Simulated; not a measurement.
# Sb: a listed cell, distorted in several ways

Aim: see how energy, forces, stress and gap of Sb answer to swapped elements, distortions that keep the symmetry. Nothing is relaxed unless a step says so.

Method: DFT PBEsol, scalar-relativistic, plane waves, PAW.

**1. The starting structure**

It takes space group Im-3m (No. 229, cubic). Conventional cell: a = 3.743 Å, b = 3.743 Å, c = 3.743 Å, α = 90.00°, β = 90.00°, γ = 90.00°. Sb (site symmetry m-3m) has 8 Sb at 3.24 Å as nearest neighbours.

Structure file:

```cif
data_structure
_symmetry_space_group_name_H-M 'P 1'
_symmetry_Int_Tables_number 1
_cell_length_a 3.2413
_cell_length_b 3.2413
_cell_length_c 3.2413
_cell_angle_alpha 109.471
_cell_angle_beta 109.471
_cell_angle_gamma 109.471
_cell_volume 26.21
loop_
_atom_site_label
_atom_site_type_symbol
_atom_site_fract_x
_atom_site_fract_y
_atom_site_fract_z
_atom_site_occupancy
Sb1 Sb 0.00000 0.00000 0.00000 1
```

The structure comes from the Materials Project (structure only).

**2. Substitution of an element, cell strained: Sb → As, first probe**

What differs from the listed cell: As takes all sites of Sb, and lengths are scaled by 0.914 as a first guess of the size; strain xx, yy, zz, yz, xz, xy = -2.6, -2.6, -2.6, +0.0, +0.0, +0.0 %.

Contents of input.yaml:

```yaml
crystal:
  lattice:
    - [-1.6650069748, 1.6650069748, 1.6650069748]
    - [1.6650069748, -1.6650069748, 1.6650069748]
    - [1.6650069748, 1.6650069748, -1.6650069748]
  atoms:
    - { symbol: As, position: [0.0, 0.0, 0.0] }
basis:
  ecutwfc: 420
kpoints:
  mp_grid: { grid: [8, 8, 8] }
hamiltonian:
  xc: pbesol
scf:
  occupations: { method: gaussian, width: 0.1 }
output:
  forces: true
  stress: true
  eigenvalues: true
```

The run is started by

```sh
$ dft run input.yaml --threads 1 --pin off --max-ram 1331MiB --backend cpu --events-out ev --progress --plain --runs-dir out
```

Log, cut to the lines that bear on the results:

```text
[...]
SCF converged after 6 iterations
Free energy (F): -4812.619162 eV
[...]
E sigma→0 (E₀):  -4812.617010 eV
Entropy (-TS):   -0.004305 eV (-4.305 meV/atom)
Fermi energy:    12.671444 eV
[...]
--- Forces (eV/Å), atoms counted from 1 ---
  atom   1  As     0.00000000     0.00000000     0.00000000
[...]
--- Stress (GPa, compression-positive) ---
       -1.948248      -0.000000       0.000000
       -0.000000      -1.948248       0.000000
       -0.000000      -0.000000      -1.948248
  P = ⅓ Tr σ = -1.9482 GPa (-19.482 kbar)
--- Band table (eV; the first three rows and the last of 29) ---
  k-point 0: bands = ["-23.3334", "-23.3334", "-23.3334", "-23.2969", "-23.2969", "-2.4888", "19.0121", "19.0121", "19.0121", "26.3271", "26.3271", "26.3271"]
[...]
```

Wall time 1.7 s (1 thread of an x86-64 CPU, shared host); peak memory 0.28 GiB.

**3. One element swapped, cell strained: Sb → As**

Edit input.yaml of step 2 so:

```diff
@@ -10,3 +10,3 @@
 kpoints:
-  mp_grid: { grid: [8, 8, 8] }
+  mp_grid: { grid: [18, 18, 18] }
 hamiltonian:
```

The run is started by

```sh
$ dft run input.yaml --threads 1 --pin off --max-ram 1331MiB --backend cpu --events-out ev --progress --plain --runs-dir out
```

Log, cut to the lines that bear on the results:

```text
Warning: RAYON_NUM_THREADS=1 ignored (pool sized by the plan → 1); use --threads N
[...]
Pseudopotentials: kind: paw
Pseudopotential: As, paw, valence charge 15, recommended cutoff 420 eV (normal), As.paw
Functional definition: PBEsol
[...]
Crystal: 1 atoms, lattice volume = 18.463 Å³
Basis set: ecut = 420 eV, 369 PW (Γ), exchange–correlation on 40×40×40 points (8 copies of the dense FFT grid, shifted against one another)
Bands: 12, of which v1, the nominal top of the filled ones, is band 8 counted from 1 (7 counted from 0)
Symmetry: 48 space group operations
Space group: Im-3m (ITA 229), of the structure as read, at distance tolerance 2.6e-5 Å
k-points: 195 of 5832
[...]
SCF iter   1: F=—  HF=-4812.647508 eV  |F-HF|=—  |Δ(HF+E_count)|=         —  Δρ=1.23e-3  dr2=5.96e-5  ethr=1.77e-3  ⟨swp⟩=5.1  Hψ=13735  notcnv=0
[...]
SCF iter   6: F=-4812.647375 eV  HF=-4812.647375 eV  |F-HF|=2.00e-11  |Δ(HF+E_count)|=   7.19e-9  Δρ=3.35e-7  dr2=1.65e-11  ethr=5.70e-11  ⟨swp⟩=2.1  Hψ=7923  notcnv=0
[...]
SCF converged after 6 iterations
Free energy (F): -4812.647375 eV
[...]
E sigma→0 (E₀):  -4812.646302 eV
Entropy (-TS):   -0.002146 eV (-2.146 meV/atom)
Fermi energy:    12.840707 eV
[...]
--- Forces (eV/Å), atoms counted from 1 ---
  atom   1  As     0.00000000     0.00000000    -0.00000000
[...]
--- Stress (GPa, compression-positive) ---
       -1.604597      -0.000000      -0.000000
       -0.000000      -1.604597      -0.000000
       -0.000000      -0.000000      -1.604597
  P = ⅓ Tr σ = -1.6046 GPa (-16.046 kbar)
--- Band table (eV; the first three rows and the last of 195) ---
  k-point 0: bands = ["-23.3255", "-23.3255", "-23.3255", "-23.2888", "-23.2888", "-2.4876", "19.0143", "19.0143", "19.0143", "26.3284", "26.3284", "26.3284"]
[...]
```

It took 5.3 s on 1 thread of an x86-64 CPU, shared host; peak memory 0.34 GiB.

**4. A distortion that keeps the symmetry**

What differs from the listed cell: strain xx, yy, zz, yz, xz, xy = -2.8, -2.8, -2.8, +0.0, +0.0, +0.0 %.

Contents of input.yaml:

```yaml
crystal:
  lattice:
    - [-1.8195421706, 1.8195421706, 1.8195421706]
    - [1.8195421706, -1.8195421706, 1.8195421706]
    - [1.8195421706, 1.8195421706, -1.8195421706]
  atoms:
    - { symbol: Sb, position: [0.0, 0.0, 0.0] }
basis:
  ecutwfc: 420
kpoints:
  mp_grid: { grid: [16, 16, 16] }
hamiltonian:
  xc: pbesol
scf:
  occupations: { method: gaussian, width: 0.1 }
output:
  forces: true
  stress: true
  eigenvalues: true
  populations: true
```

The run is started by

```sh
$ dft run input.yaml --threads 1 --pin off --max-ram 1331MiB --backend cpu --events-out ev --progress --plain --runs-dir out
```

Log, cut to the lines that bear on the results:

```text
Warning: RAYON_NUM_THREADS=1 ignored (pool sized by the plan → 1); use --threads N
[...]
[... 1 set-up line as earlier in the session ...]
Pseudopotential: Sb, paw, valence charge 15, recommended cutoff 420 eV (normal), Sb.paw
[... 1 set-up line as earlier in the session ...]
[...]
Crystal: 1 atoms, lattice volume = 24.096 Å³
Basis set: ecut = 420 eV, 459 PW (Γ), exchange–correlation on 48×48×48 points (8 copies of the dense FFT grid, shifted against one another)
Bands: 12, of which v1, the nominal top of the filled ones, is band 8 counted from 1 (7 counted from 0)
[... 1 set-up line as earlier in the session ...]
Space group: Im-3m (ITA 229), of the structure as read, at distance tolerance 2.9e-5 Å
k-points: 145 of 4096
[...]
SCF iter   1: F=—  HF=-6407.876943 eV  |F-HF|=—  |Δ(HF+E_count)|=         —  Δρ=2.61e-3  dr2=7.38e-4  ethr=1.77e-3  ⟨swp⟩=5.0  Hψ=10126  notcnv=0
[...]
SCF iter   7: F=-6407.876009 eV  HF=-6407.876009 eV  |F-HF|=5.36e-9  |Δ(HF+E_count)|=   1.44e-7  Δρ=4.15e-6  dr2=4.41e-9  ethr=6.67e-10  ⟨swp⟩=6.0  Hψ=7705  notcnv=0
[...]
SCF converged after 7 iterations
Free energy (F): -6407.876009 eV
[...]
E sigma→0 (E₀):  -6407.874586 eV
Entropy (-TS):   -0.002846 eV (-2.846 meV/atom)
Fermi energy:    13.291423 eV
[...]
--- Forces (eV/Å), atoms counted from 1 ---
  atom   1  Sb    -0.00000000     0.00000000    -0.00000000
[...]
--- Stress (GPa, compression-positive) ---
        5.906618      -0.000000       0.000000
       -0.000000       5.906618      -0.000000
        0.000000       0.000000       5.906618
  P = ⅓ Tr σ = 5.9066 GPa (59.066 kbar)
--- Band table (eV; the first three rows and the last of 145) ---
  k-point 0: bands = ["-15.9076", "-15.9076", "-15.9076", "-15.8027", "-15.8027", "-0.4507", "19.7253", "19.7253", "19.7253", "25.1048", "25.1048", "25.1048"]
[...]
--- Löwdin populations: 1 site ---
  site symbol       q [e]
     0     Sb     14.9352
  spilling = 0.004322 (of n_electrons = 15.000000)
```

It took 7.3 s on 1 thread of an x86-64 CPU, shared host; peak memory 0.34 GiB.

By site:

```csv
atom,Löwdin electrons
Sb1,14.94
```

**5. Substitution of an element, cell strained: Sb → Bi, first probe**

What differs from the listed cell: Bi takes all sites of Sb, and lengths are scaled by 1.039 as a first guess of the size; strain xx, yy, zz, yz, xz, xy = +4.9, +4.9, +4.9, +0.0, +0.0, +0.0 %.

Contents of input.yaml:

```yaml
crystal:
  lattice:
    - [-2.0387346711, 2.0387346711, 2.0387346711]
    - [2.0387346711, -2.0387346711, 2.0387346711]
    - [2.0387346711, 2.0387346711, -2.0387346711]
  atoms:
    - { symbol: Bi, position: [0.0, 0.0, 0.0] }
basis:
  ecutwfc: 420
kpoints:
  mp_grid: { grid: [6, 6, 6] }
hamiltonian:
  xc: pbesol
scf:
  occupations: { method: gaussian, width: 0.1 }
output:
  forces: true
  stress: true
  eigenvalues: true
```

The run is started by

```sh
$ dft run input.yaml --threads 1 --pin off --max-ram 1331MiB --backend cpu --events-out ev --progress --plain --runs-dir out
```

Log, cut to the lines that bear on the results:

```text
[...]
SCF converged after 6 iterations
Free energy (F): -12241.827611 eV
[...]
E sigma→0 (E₀):  -12241.821627 eV
Entropy (-TS):   -0.011968 eV (-11.968 meV/atom)
Fermi energy:    9.991940 eV
[...]
--- Forces (eV/Å), atoms counted from 1 ---
  atom   1  Bi    -0.00000000     0.00000000    -0.00000000
[...]
--- Stress (GPa, compression-positive) ---
       -5.483063       0.000000       0.000000
       -0.000000      -5.483063       0.000000
        0.000000       0.000000      -5.483063
  P = ⅓ Tr σ = -5.4831 GPa (-54.831 kbar)
--- Band table (eV; the first three rows and the last of 16) ---
  k-point 0: bands = ["-12.6633", "-12.6633", "-12.6633", "-12.5662", "-12.5662", "-2.7212", "14.7767", "14.7767", "14.7767", "18.3198", "20.6555", "20.6555"]
[...]
```

Run time: 1.8 s. Hardware: 1 thread of an x86-64 CPU, shared host; peak memory 0.29 GiB.

**6. Substitution of an element, cell strained: Sb → Bi**

Edit input.yaml of step 5 so:

```diff
@@ -10,3 +10,3 @@
 kpoints:
-  mp_grid: { grid: [6, 6, 6] }
+  mp_grid: { grid: [14, 14, 14] }
 hamiltonian:
@@ -19 +19,2 @@
   eigenvalues: true
+  populations: true
```

The run is started by

```sh
$ dft run input.yaml --threads 1 --pin off --max-ram 1331MiB --backend cpu --events-out ev --progress --plain --runs-dir out
```

Log, cut to the lines that bear on the results:

```text
Warning: RAYON_NUM_THREADS=1 ignored (pool sized by the plan → 1); use --threads N
[...]
[... 1 set-up line as earlier in the session ...]
Pseudopotential: Bi, paw, valence charge 15, recommended cutoff 420 eV (normal), Bi.paw
[... 1 set-up line as earlier in the session ...]
[...]
Crystal: 1 atoms, lattice volume = 33.896 Å³
Basis set: ecut = 420 eV, 675 PW (Γ), exchange–correlation on 48×48×48 points (8 copies of the dense FFT grid, shifted against one another)
Bands: 12, of which v1, the nominal top of the filled ones, is band 8 counted from 1 (7 counted from 0)
[... 1 set-up line as earlier in the session ...]
Space group: Im-3m (ITA 229), of the structure as read, at distance tolerance 3.2e-5 Å
k-points: 104 of 2744
[...]
SCF iter   1: F=—  HF=-12241.837529 eV  |F-HF|=—  |Δ(HF+E_count)|=         —  Δρ=8.81e-4  dr2=2.24e-4  ethr=1.77e-3  ⟨swp⟩=5.4  Hψ=7054  notcnv=0
[...]
SCF iter   8: F=-12241.836906 eV  HF=-12241.836906 eV  |F-HF|=9.29e-9  |Δ(HF+E_count)|=   1.61e-7  Δρ=6.56e-6  dr2=8.56e-9  ethr=6.67e-10  ⟨swp⟩=6.9  Hψ=5189  notcnv=0
[...]
SCF converged after 8 iterations
Free energy (F): -12241.836906 eV
[...]
E sigma→0 (E₀):  -12241.833692 eV
Entropy (-TS):   -0.006428 eV (-6.428 meV/atom)
Fermi energy:    10.184422 eV
[...]
--- Forces (eV/Å), atoms counted from 1 ---
  atom   1  Bi    -0.00000000     0.00000000     0.00000000
[...]
--- Stress (GPa, compression-positive) ---
       -5.612989      -0.000000       0.000000
       -0.000000      -5.612989       0.000000
       -0.000000       0.000000      -5.612989
  P = ⅓ Tr σ = -5.6130 GPa (-56.130 kbar)
--- Band table (eV; the first three rows and the last of 104) ---
  k-point 0: bands = ["-12.6707", "-12.6707", "-12.6707", "-12.5730", "-12.5730", "-2.7247", "14.7732", "14.7732", "14.7732", "18.3161", "20.6541", "20.6541"]
[...]
--- Löwdin populations: 1 site ---
  site symbol       q [e]
     0     Bi     14.9611
  spilling = 0.002592 (of n_electrons = 15.000000)
```

Wall time 6.5 s (1 thread of an x86-64 CPU, shared host); peak memory 0.34 GiB.

By site:

```csv
atom,Löwdin electrons
Bi1,14.96
```

**7. All points side by side**

```
step                                                case  energy (meV/atom)  pressure (GPa)  largest force (eV/Å)  gap on the mesh (eV)
   3         one element swapped, cell strained: Sb → As                n/a            -1.6                  0.00                  0.00
   4                a distortion that keeps the symmetry               +0.0             5.9                  0.00                  0.00
   6  substitution of an element, cell strained: Sb → Bi                n/a            -5.6                  0.00                  0.00
```

Energies are counted from step 4, with the smearing taken to zero. Other atoms or functionals have another zero of energy (n/a). A gap of 0.00 means none on the mesh at this level.

Spin-orbit coupling is left out for Bi, Sb.
